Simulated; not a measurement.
# NaPd3O4: from the listed structure to its properties, part 2 of 3

Aim: for NaPd3O4, relax cell and atoms and compute bands, density of states and charges.

DFT r2SCAN, scalar-relativistic, plane waves, PAW. The steps go on from the part before.

**3. Full relaxation**

Input file input.yaml:

```yaml
crystal:
  lattice:
    - [5.66916452, 0.0, 0.0]
    - [0.0, 5.66916452, 0.0]
    - [0.0, 0.0, 5.66916452]
  atoms:
    - { symbol: Na, position: [0.5, 0.5, 0.5] }
    - { symbol: Na, position: [0.0, 0.0, 0.0] }
    - { symbol: Pd, position: [0.75, 0.0, 0.5] }
    - { symbol: Pd, position: [0.0, 0.5, 0.25] }
    - { symbol: Pd, position: [0.0, 0.5, 0.75] }
    - { symbol: Pd, position: [0.25, 0.0, 0.5] }
    - { symbol: Pd, position: [0.5, 0.75, 0.0] }
    - { symbol: Pd, position: [0.5, 0.25, 0.0] }
    - { symbol: O, position: [0.75, 0.25, 0.25] }
    - { symbol: O, position: [0.25, 0.25, 0.75] }
    - { symbol: O, position: [0.25, 0.75, 0.25] }
    - { symbol: O, position: [0.75, 0.75, 0.75] }
    - { symbol: O, position: [0.25, 0.25, 0.25] }
    - { symbol: O, position: [0.75, 0.75, 0.25] }
    - { symbol: O, position: [0.75, 0.25, 0.75] }
    - { symbol: O, position: [0.25, 0.75, 0.75] }
basis:
  ecutwfc: 500
kpoints:
  mp_grid: { grid: [6, 6, 6] }
hamiltonian:
  xc: r2scan
scf:
  occupations: { method: gaussian, width: 0.1 }
output:
  forces: true
  stress: true
  eigenvalues: true
relax:
  adjacent_minimum: "off"
  f_tol: 0.005
  max_steps: 80
  cell: { stress_tol: 0.05 }
```

Run with:

```
$ dft run input.yaml --threads 8 --pin off --max-ram 22528MiB --backend cpu --events-out ev --progress --plain --runs-dir out
```

The log of the run:

```text
Warning: RAYON_NUM_THREADS=8 ignored (pool sized by the plan → 8); use --threads N
Engine: dft, aarch64-unknown-linux-gnu
Pseudopotentials: kind: paw
Pseudopotential: Na, paw, valence charge 9, recommended cutoff 500 eV (meta_gga), Na.paw
Pseudopotential: Pd, paw, valence charge 18, recommended cutoff 500 eV (meta_gga), Pd.paw
Pseudopotential: O, paw, valence charge 6, recommended cutoff 500 eV (meta_gga), O.paw
Functional definition: r2SCAN
  parameter k0 = 0.174
  parameter k1 = 0.065
  parameter a1 = 4.9479
  exchange = r2scan_x(k0 = k0, k1 = k1, a1 = a1)
  correlation = r2scan_c
Crystal: 16 atoms, lattice volume = 182.204 Å³
Basis set: ecut = 500 eV, 4625 PW (Γ), exchange–correlation on 180×180×180 points (64 copies of the dense FFT grid, shifted against one another)
Bands: 105, of which v1, the nominal top of the filled ones, is band 87 counted from 1 (86 counted from 0)
Symmetry: 48 space group operations
Space group: Pm-3n (ITA 223), of the structure as read, at distance tolerance 5.7e-5 Å
k-points: 20 of 216
Non-local potential: Na, projectors of the file, l = 0: 3, l = 1: 2, l = 2: 1
Non-local potential: Pd, projectors of the file, l = 0: 2, l = 1: 2, l = 2: 2, l = 3: 1
Non-local potential: O, projectors of the file, l = 0: 2, l = 1: 2, l = 2: 1
PAW form: soft (Blöchl's): semilocal exchange-correlation on the pseudo side does not see the compensation charge
PAW frozen core: Na, regenerated for the run's functional (the file was generated under x = pbe(κ = 0.804, μ = 0.2195149727645171), c = pbe(β = 0.06672455060314922))
PAW frozen core: Pd, regenerated for the run's functional (the file was generated under x = pbe(κ = 0.804, μ = 0.2195149727645171), c = pbe(β = 0.06672455060314922))
PAW frozen core: O, regenerated for the run's functional (the file was generated under x = pbe(κ = 0.804, μ = 0.2195149727645171), c = pbe(β = 0.06672455060314922))
PAW one-centre angular grid: Na, 302 points (default); XC on 339 of its mesh's 2595 points in the sphere
PAW one-centre angular grid: Pd, 590 points (default); XC on 160 Gauss nodes
PAW one-centre angular grid: O, 302 points (default); XC on 160 Gauss nodes
Initial density: superposition of atomic densities (neutral atoms: chi_scale 0, normalization atom), corrected by the library's trained network
Initial wavefunctions: pseudopotential atomic-orbital guess
Functional: x = r2scan, c = r2scan; τ floored in thin density (d = 2e-4 eV/Å³)
SCF iter   1: F=—  HF=-49433.708444 eV  |F-HF|=—  |Δ(HF+E_count)|=         —  Δρ=2.13e-2  dr2=4.61e-1  dr2_τ=8.39e-1  ethr=1.77e-3  ⟨swp⟩=5.2  Hψ=7374  notcnv=0  defer=53
preconditioner: auto → Kerker (q_TF=auto, 2.707 Å⁻¹)  [metal: Δε(μ)=0.034 eV  Ē_g=13.391 eV  σ=0.100 eV  W_gap=0.19  n_scr=56 (ndim 8)  ℏωp=30.4 eV  f_vac=0.003  D(μ)=7.23/eV (n_scr^D=56)]
SCF iter   2: F=—  HF=-49433.874971 eV  |F-HF|=—  |Δ(HF+E_count)|=   1.67e-1  Δρ=1.06e-2  dr2=8.18e-2  dr2_τ=1.33e-2  ethr=2.65e-4  ⟨swp⟩=2.0  Hψ=3658  notcnv=0  defer=212
SCF iter   3: F=—  HF=-49433.864526 eV  |F-HF|=—  |Δ(HF+E_count)|=   1.04e-2  Δρ=3.32e-3  dr2=1.89e-2  dr2_τ=1.33e-3  ethr=4.70e-5  ⟨swp⟩=1.0  Hψ=1888  notcnv=0  defer=212
SCF iter   4: F=—  HF=-49433.861273 eV  |F-HF|=—  |Δ(HF+E_count)|=   3.25e-3  Δρ=1.06e-3  dr2=2.45e-3  dr2_τ=1.12e-4  ethr=1.08e-5  ⟨swp⟩=2.1  Hψ=2827  notcnv=0  defer=212
SCF iter   5: F=—  HF=-49433.861340 eV  |F-HF|=—  |Δ(HF+E_count)|=   6.72e-5  Δρ=3.55e-4  dr2=4.02e-4  dr2_τ=1.46e-5  ethr=1.41e-6  ⟨swp⟩=2.7  Hψ=3194  notcnv=0  defer=212
SCF iter   6: F=—  HF=-49433.861290 eV  |F-HF|=—  |Δ(HF+E_count)|=   5.01e-5  Δρ=1.49e-4  dr2=8.52e-5  dr2_τ=2.96e-6  ethr=2.31e-7  ⟨swp⟩=2.0  Hψ=3188  notcnv=0  defer=212
SCF iter   7: F=—  HF=-49433.861114 eV  |F-HF|=—  |Δ(HF+E_count)|=   1.76e-4  Δρ=7.63e-5  dr2=1.87e-5  dr2_τ=7.97e-7  ethr=4.90e-8  ⟨swp⟩=2.0  Hψ=3268  notcnv=0  defer=212
SCF iter   8: F=—  HF=-49433.861108 eV  |F-HF|=—  |Δ(HF+E_count)|=   5.89e-6  Δρ=2.95e-5  dr2=1.72e-6  dr2_τ=8.98e-8  ethr=1.07e-8  ⟨swp⟩=2.0  Hψ=3259  notcnv=0  defer=212
SCF iter   9: F=-49433.861108 eV  HF=-49433.861108 eV  |F-HF|=2.50e-8  |Δ(HF+E_count)|=   3.13e-8  Δρ=8.35e-6  dr2=9.38e-8  dr2_τ=8.85e-9  ethr=5.75e-11  ⟨swp⟩=9.2  Hψ=10559  notcnv=0
SCF 1 converged in 9 iterations: F = -49433.861108 eV  dr2 = 9.38e-8
relax step   1: F+E_penalty+E_count = -49433.86110768 eV  Δ(F+E_penalty+E_count) = +0.000e0 eV  max|allowed force component| = 1.713e-17 eV/Å  Δτ_max = 0.0000 Å  P = -0.115 GPa  Ω = 182.204 Å³  (9 SCF iters, dr2 threshold 1.00e-7 eV, accepted)
Crystal: 16 atoms, lattice volume = 182.114 Å³
Initial density: handed on by an earlier stage of this run
Initial wavefunctions: those handed on with the density
iter 1 solved again at ethr=8.35e-9 eV; its pass at ethr=3.10e-3 eV (dr2=1.45e-5 eV) is discarded
SCF iter   1: F=—  HF=-49433.861200 eV  |F-HF|=—  |Δ(HF+E_count)|=         —  Δρ=9.87e-5  dr2=1.68e-5  dr2_τ=4.74e-5  ethr=8.35e-9  ⟨swp⟩=2.3  Hψ=7576  notcnv=0
preconditioner: auto → Kerker (q_TF=auto, 2.708 Å⁻¹)  [metal: Δε(μ)=0.015 eV  Ē_g=13.351 eV  σ=0.100 eV  W_gap=0.08  n_scr=56 (ndim 8)  ℏωp=30.4 eV  f_vac=0.005  D(μ)=7.20/eV (n_scr^D=56)]
SCF iter   2: F=—  HF=-49433.861254 eV  |F-HF|=—  |Δ(HF+E_count)|=   5.33e-5  Δρ=3.71e-5  dr2=1.63e-6  dr2_τ=4.63e-7  ethr=8.35e-9  ⟨swp⟩=2.0  Hψ=3724  notcnv=0
SCF iter   3: F=—  HF=-49433.861254 eV  |F-HF|=—  |Δ(HF+E_count)|=   7.49e-9  Δρ=2.01e-5  dr2=6.70e-7  dr2_τ=5.39e-8  ethr=9.34e-10  ⟨swp⟩=1.0  Hψ=2100  notcnv=0
SCF iter   4: F=—  HF=-49433.861254 eV  |F-HF|=—  |Δ(HF+E_count)|=   2.92e-8  Δρ=5.49e-6  dr2=1.55e-7  dr2_τ=4.07e-9  ethr=3.85e-10  ⟨swp⟩=2.0  Hψ=3319  notcnv=0
SCF iter   5: F=-49433.861253 eV  HF=-49433.861253 eV  |F-HF|=1.37e-8  |Δ(HF+E_count)|=   5.58e-8  Δρ=3.15e-6  dr2=2.96e-8  dr2_τ=9.77e-10  ethr=1.91e-11  ⟨swp⟩=2.2  Hψ=7335  notcnv=0
SCF 2 converged in 5 iterations: F = -49433.861253 eV  dr2 = 2.96e-8
relax step   2: F+E_penalty+E_count = -49433.86125348 eV  Δ(F+E_penalty+E_count) = -1.458e-4 eV  max|allowed force component| = 2.159e-17 eV/Å  Δτ_max = 0.0000 Å  P = -0.024 GPa  Ω = 182.114 Å³  energy of the carried Pulay correction = +1.067e-4 eV  (5 SCF iters, dr2 threshold 3.33e-8 eV, accepted)
Initial wavefunctions: pseudopotential atomic-orbital guess (no wavefunctions were taken with the density)
iter 1 solved again at ethr=7.30e-8 eV; its pass at ethr=3.10e-3 eV (dr2=1.27e-4 eV) is discarded
SCF iter   1: F=—  HF=-49433.861073 eV  |F-HF|=—  |Δ(HF+E_count)|=         —  Δρ=7.22e-6  dr2=3.77e-8  dr2_τ=6.13e-8  ethr=7.30e-8  ⟨swp⟩=3.0  Hψ=12794  notcnv=0
SCF iter   2: F=—  HF=-49433.860922 eV  |F-HF|=—  |Δ(HF+E_count)|=   1.50e-4  Δρ=4.20e-6  dr2=2.22e-8  dr2_τ=4.19e-9  ethr=2.16e-11  ⟨swp⟩=2.2  Hψ=3878  notcnv=0
SCF iter   3: F=—  HF=-49433.860922 eV  |F-HF|=—  |Δ(HF+E_count)|=  9.46e-10  Δρ=1.73e-6  dr2=8.53e-9  dr2_τ=6.78e-10  ethr=1.28e-11  ⟨swp⟩=2.0  Hψ=3479  notcnv=0
SCF iter   4: F=—  HF=-49433.860922 eV  |F-HF|=—  |Δ(HF+E_count)|=   1.99e-9  Δρ=8.47e-7  dr2=2.56e-9  dr2_τ=1.53e-10  ethr=4.90e-12  ⟨swp⟩=2.1  Hψ=2861  notcnv=0
SCF iter   5: F=-49433.860922 eV  HF=-49433.860922 eV  |F-HF|=1.16e-10  |Δ(HF+E_count)|=  8.95e-10  Δρ=2.84e-7  dr2=1.43e-10  dr2_τ=3.40e-11  ethr=1.00e-12  ⟨swp⟩=3.6  Hψ=8040  notcnv=0
SCF 3 converged in 5 iterations: F = -49433.860922 eV  dr2 = 1.43e-10
relax step   3: F+E_penalty+E_count = -49433.86092238 eV  Δ(F+E_penalty+E_count) = +3.311e-4 eV  max|allowed force component| = 2.187e-17 eV/Å  Δτ_max = 0.0000 Å  P = -0.023 GPa  Ω = 182.114 Å³  stress off target by 2.32e-2 GPa  SCF on the basis re-selected at this cell (its energy is not comparable with the rows above)  (5 SCF iters)
basis re-selected at this cell: Δ(F+E_penalty+E_count) = +3.311e-4 eV, ΔP = +0.000 GPa vs the last step (what re-selecting the basis moved, of the pressure what is left beyond the Pulay correction that the steps carried, after the strain that the cell walked since its last selection, with what the two solves' SCF thresholds leave and, on support functions, any second-order correction that the steps lacked; it is no measure of the basis error at this ecutwfc). This SCF's stress stands 2.32e-2 GPa from its target on what of the cell is left free (relax.cell.stress_tol is 5.00e-2 GPa) and its largest allowed force component is 2.19e-17 eV/Å (relax.f_tol is 5.00e-3 eV/Å): within both
SCF converged after 5 iterations
Free energy (F): -49433.860922 eV
Harris-Foulkes:  -49433.860922 eV  (|F-HF|=1.16e-10)
Internal energy: -49433.824918 eV  (E = F + TS)
E sigma→0 (E₀):  -49433.842920 eV
Entropy (-TS):   -0.036005 eV (-2.250 meV/atom)
Fermi energy:    12.203460 eV
--- Per-component energies (eV) ---
  E_band       = -1905.040033
  E_kinetic    = 4715.628233
  E_local      = -17297.019942  (includes V_loc(G=0)·N_el)
  E_nonlocal   = 1917.177675
  E_hartree    = 6699.912401
  E_xc         = -1615.630893
  E_vxc        = -2337.753382  (∫ρ·V_xc dr)
  E_paw        = -24435.968316  (= ΣΔE_a)
  E_vpaw       = -2466.550100  (= ΣTr[D̂ρ^β])
  E_aug_tail   = 0.008725  (compensation charges beyond the density's cutoff)
  E_vtau       = 163.643117  (kinetic-family band-sum trace: ∫τ·v_τ [+ j·A + Jᵃ·Aᵃ] dr)
  E_ewald      = -19414.912221
  E_core_change = -3.020581  (= ΣΔE_core)
  E_smearing   = -0.036005  (= −TS)
  E_closure    = 0.000000  (closes the sum)
  Σ components = -49433.860922   (vs F -49433.860922, Δ=0.00e0)
--- Forces (eV/Å), atoms counted from 1 ---
  atom   1  Na     0.00000000     0.00000000    -0.00000000
  atom   2  Na     0.00000000    -0.00000000    -0.00000000
  atom   3  Pd    -0.00000000     0.00000000    -0.00000000
  atom   4  Pd    -0.00000000     0.00000000    -0.00000000
  atom   5  Pd     0.00000000    -0.00000000     0.00000000
  atom   6  Pd     0.00000000    -0.00000000     0.00000000
  atom   7  Pd     0.00000000    -0.00000000     0.00000000
  atom   8  Pd     0.00000000     0.00000000    -0.00000000
  atom   9  O     -0.00000000     0.00000000    -0.00000000
  atom  10  O      0.00000000     0.00000000     0.00000000
  atom  11  O     -0.00000000    -0.00000000    -0.00000000
  atom  12  O      0.00000000    -0.00000000     0.00000000
  atom  13  O     -0.00000000     0.00000000    -0.00000000
  atom  14  O     -0.00000000     0.00000000    -0.00000000
  atom  15  O      0.00000000     0.00000000     0.00000000
  atom  16  O      0.00000000    -0.00000000     0.00000000
  max |Σ_I F_I| component: 3.90e-18 eV/Å
--- Stress (GPa, compression-positive) ---
       -0.023174       0.000000       0.000000
        0.000000      -0.023174       0.000000
        0.000000       0.000000      -0.023174
  P = ⅓ Tr σ = -0.0232 GPa (-0.232 kbar)
--- Band table (eV; the first three rows and the last of 20) ---
  k-point 0: bands = ["-75.0346", "-75.0324", "-75.0324", "-75.0209", "-75.0209", "-75.0209", "-40.0486", "-40.0486", "-40.0486", "-40.0269", "-40.0269", "-40.0269", "-40.0209", "-40.0209", "-40.0209", "-40.0149", "-40.0149", "-40.0149", "-39.8421", "-39.8413", "-39.6981", "-39.6981", "-39.6900", "-39.5377", "-39.5377", "-39.5377", "-10.3346", "-10.3346", "-10.3346", "-10.2931", "-10.2931", "-10.2931", "-7.8022", "-6.9212", "-6.9212", "-6.9212", "-6.8474", "-6.6934", "-6.6934", "-6.6934", "5.2188", "5.2188", "5.7452", "5.8590", "5.8590", "5.8616", "5.8616", "5.8616", "6.3253", "6.3253", "6.3253", "6.4767", "6.4767", "6.4767", "8.0317", "8.1056", "8.1056", "8.2412", "8.2412", "8.2412", "9.1529", "9.1529", "9.1529", "9.3004", "9.3004", "9.3004", "9.6088", "9.6088", "9.6088", "9.7466", "9.7466", "9.7466", "9.8814", "9.8814", "10.3176", "10.3176", "10.3176", "10.8761", "11.6348", "11.6348", "11.6348", "11.6732", "11.6732", "11.6732", "11.9253", "11.9808", "12.7386", "12.7386", "12.7386", "15.0435", "15.0435", "15.0435", "15.7008", "15.7008", "16.0227", "16.8944", "16.8944", "19.9725", "20.3006", "20.3006", "20.3006", "21.5396", "21.5396", "21.7410", "25.5493"]
  k-point 1: bands = ["-75.0343", "-75.0325", "-75.0318", "-75.0217", "-75.0209", "-75.0209", "-40.0488", "-40.0488", "-40.0468", "-40.0276", "-40.0276", "-40.0261", "-40.0230", "-40.0194", "-40.0194", "-40.0157", "-40.0154", "-40.0154", "-39.8418", "-39.8411", "-39.6978", "-39.6945", "-39.6836", "-39.5483", "-39.5377", "-39.5377", "-10.3329", "-10.3317", "-10.3317", "-10.2972", "-10.2957", "-10.2957", "-7.7469", "-6.9851", "-6.9549", "-6.9549", "-6.8372", "-6.7038", "-6.6583", "-6.6583", "5.2218", "5.2959", "5.7150", "5.7531", "5.7786", "5.7786", "5.8108", "6.0297", "6.2314", "6.2314", "6.3332", "6.7031", "6.8543", "6.8543", "7.9178", "7.9178", "8.0372", "8.1004", "8.1049", "8.1931", "9.0019", "9.0019", "9.2090", "9.3005", "9.3223", "9.5143", "9.5143", "9.5406", "9.5406", "9.5869", "9.7931", "9.7931", "9.8967", "10.1543", "10.1994", "10.5096", "10.5096", "10.9182", "11.4039", "11.5131", "11.5131", "11.6182", "11.6944", "11.6944", "11.8677", "12.2629", "12.3612", "12.7110", "12.7110", "14.8343", "14.9861", "14.9861", "15.7156", "15.7165", "16.2792", "17.0879", "17.3147", "19.3611", "20.4165", "20.5610", "20.5610", "21.4170", "21.9014", "21.9955", "24.8760"]
  k-point 2: bands = ["-75.0337", "-75.0328", "-75.0299", "-75.0239", "-75.0209", "-75.0209", "-40.0494", "-40.0494", "-40.0421", "-40.0284", "-40.0280", "-40.0280", "-40.0239", "-40.0179", "-40.0175", "-40.0175", "-40.0164", "-40.0164", "-39.8413", "-39.8409", "-39.6969", "-39.6944", "-39.6560", "-39.5774", "-39.5377", "-39.5377", "-10.3277", "-10.3238", "-10.3238", "-10.3073", "-10.3028", "-10.3028", "-7.5939", "-7.1554", "-7.0054", "-7.0054", "-6.8092", "-6.7322", "-6.6052", "-6.6052", "5.2319", "5.3027", "5.6168", "5.6168", "5.6404", "5.7075", "6.0428", "6.2752", "6.3416", "6.4216", "6.4216", "7.1500", "7.2298", "7.2298", "7.5436", "7.5436", "7.6156", "7.9978", "8.1117", "8.1334", "8.7613", "8.7613", "9.1201", "9.1201", "9.2905", "9.3101", "9.3765", "9.5961", "9.7116", "9.7116", "9.9349", "9.9493", "10.1741", "10.1741", "10.1741", "10.7987", "10.7987", "10.9848", "11.1660", "11.1728", "11.4175", "11.4175", "11.6082", "11.6082", "11.6446", "11.8495", "12.6228", "12.6228", "12.9486", "14.2985", "14.8765", "14.8765", "15.7449", "15.7462", "16.9097", "17.5751", "17.9612", "18.5575", "20.3206", "21.0546", "21.2135", "21.2135", "22.3203", "22.7296", "23.8297"]
  k-point 19: bands = ["-75.0270", "-75.0270", "-75.0270", "-75.0270", "-75.0270", "-75.0270", "-40.0481", "-40.0481", "-40.0279", "-40.0279", "-40.0279", "-40.0279", "-40.0279", "-40.0279", "-40.0185", "-40.0185", "-40.0185", "-40.0185", "-39.8395", "-39.8395", "-39.6170", "-39.6170", "-39.6170", "-39.6170", "-39.6170", "-39.6170", "-10.3159", "-10.3159", "-10.3159", "-10.3159", "-10.3159", "-10.3159", "-7.0481", "-7.0481", "-7.0481", "-7.0481", "-7.0481", "-7.0481", "-6.6415", "-6.6415", "5.3413", "5.3413", "5.3413", "5.3413", "5.3413", "5.3413", "7.2929", "7.2929", "7.2929", "7.2929", "7.2929", "7.2929", "7.6714", "7.6714", "7.6714", "7.6714", "7.7496", "7.7496", "7.9050", "7.9050", "7.9050", "7.9050", "7.9050", "7.9050", "9.4659", "9.4659", "9.4659", "9.4659", "9.4659", "9.4659", "10.6414", "10.6414", "10.6414", "10.6414", "10.6414", "10.6414", "10.6844", "10.6844", "10.6844", "10.6844", "11.2826", "11.2826", "11.3925", "11.3925", "11.3925", "11.3925", "11.3925", "11.3925", "14.1711", "14.1711", "14.1711", "14.1711", "14.1711", "14.1711", "19.6094", "19.6094", "19.6094", "19.6094", "19.6094", "19.6094", "21.4938", "21.4938", "25.2638", "25.2638", "25.2638"]
--- Relaxed structure (2 steps of the walk, 2 accepted, 1 SCFs on fresh bases) ---
  F+E_penalty+E_count = -49433.86092238 eV   max|allowed force component| = 2.187e-17 eV/Å   (the final SCF, on the basis selected at the relaxed cell)
  cell:  # Å, volume = 182.1137 Å³
    - [5.668231212944666, -2.0061770254033706e-36, 8.024708101613482e-36]
    - [2.0061770254033706e-36, 5.668231212944666, 0.0]
    - [-4.012354050806741e-36, 0.0, 5.668231212944666]
  atoms:
    - { symbol: Na, position: [0.5, 0.5, 0.5] }
    - { symbol: Na, position: [4.88790192375367e-36, -2.4771267667891904e-36, 9.897448465519307e-37] }
    - { symbol: Pd, position: [0.75, 9.554631814758308e-36, 0.5] }
    - { symbol: Pd, position: [4.534026671355216e-36, 0.5, 0.25] }
    - { symbol: Pd, position: [3.826276166558304e-36, 0.5, 0.75] }
    - { symbol: Pd, position: [0.25, 1.3093384338742868e-35, 0.5] }
    - { symbol: Pd, position: [0.5, 0.75, 1.87443297754807e-36] }
    - { symbol: Pd, position: [0.5, 0.25, 1.0782136596515448e-36] }
    - { symbol: O, position: [0.75, 0.25, 0.25] }
    - { symbol: O, position: [0.25, 0.25, 0.75] }
    - { symbol: O, position: [0.25, 0.75, 0.25] }
    - { symbol: O, position: [0.75, 0.75, 0.75] }
    - { symbol: O, position: [0.25, 0.25, 0.25] }
    - { symbol: O, position: [0.75, 0.75, 0.25] }
    - { symbol: O, position: [0.75, 0.25, 0.75] }
    - { symbol: O, position: [0.25, 0.75, 0.75] }
```

Wall time 31 s (8 threads of Arm Neoverse V1, shared host); peak memory 1.7 GiB.

Relaxation path:

| step | E - E(step 1) (eV/cell) | largest force component (eV/Å) | pressure (GPa) | volume (Å³) |
| --- | --- | --- | --- | --- |
| 1 | 0.0000 | 0.0000 | -0.12 | 182.20 |
| 2 | -0.0001 | 0.0000 | -0.02 | 182.11 |
| 3 | 0.0002 | 0.0000 | -0.02 | 182.11 |

Step 1 is the start. Step 3 repeats the geometry before it on a plane-wave basis chosen anew for that cell, so its energy need not be comparable with the rows above.

|  | before | after | change |
| --- | --- | --- | --- |
| a (Å) | 5.669 | 5.668 | 0.0 % |
| b (Å) | 5.669 | 5.668 | 0.0 % |
| c (Å) | 5.669 | 5.668 | 0.0 % |
| volume (Å³/atom) | 11.39 | 11.38 | 0.0 % |
| shortest distance (Å) | 2.004 | 2.004 | 0.0 % |
| space group (0.01 Å) | Pm-3n | Pm-3n | same |

Forces and stress were held to the start's 48 operations: a distortion of lower symmetry was not tested.

(Part 2 of 3 ends here.)
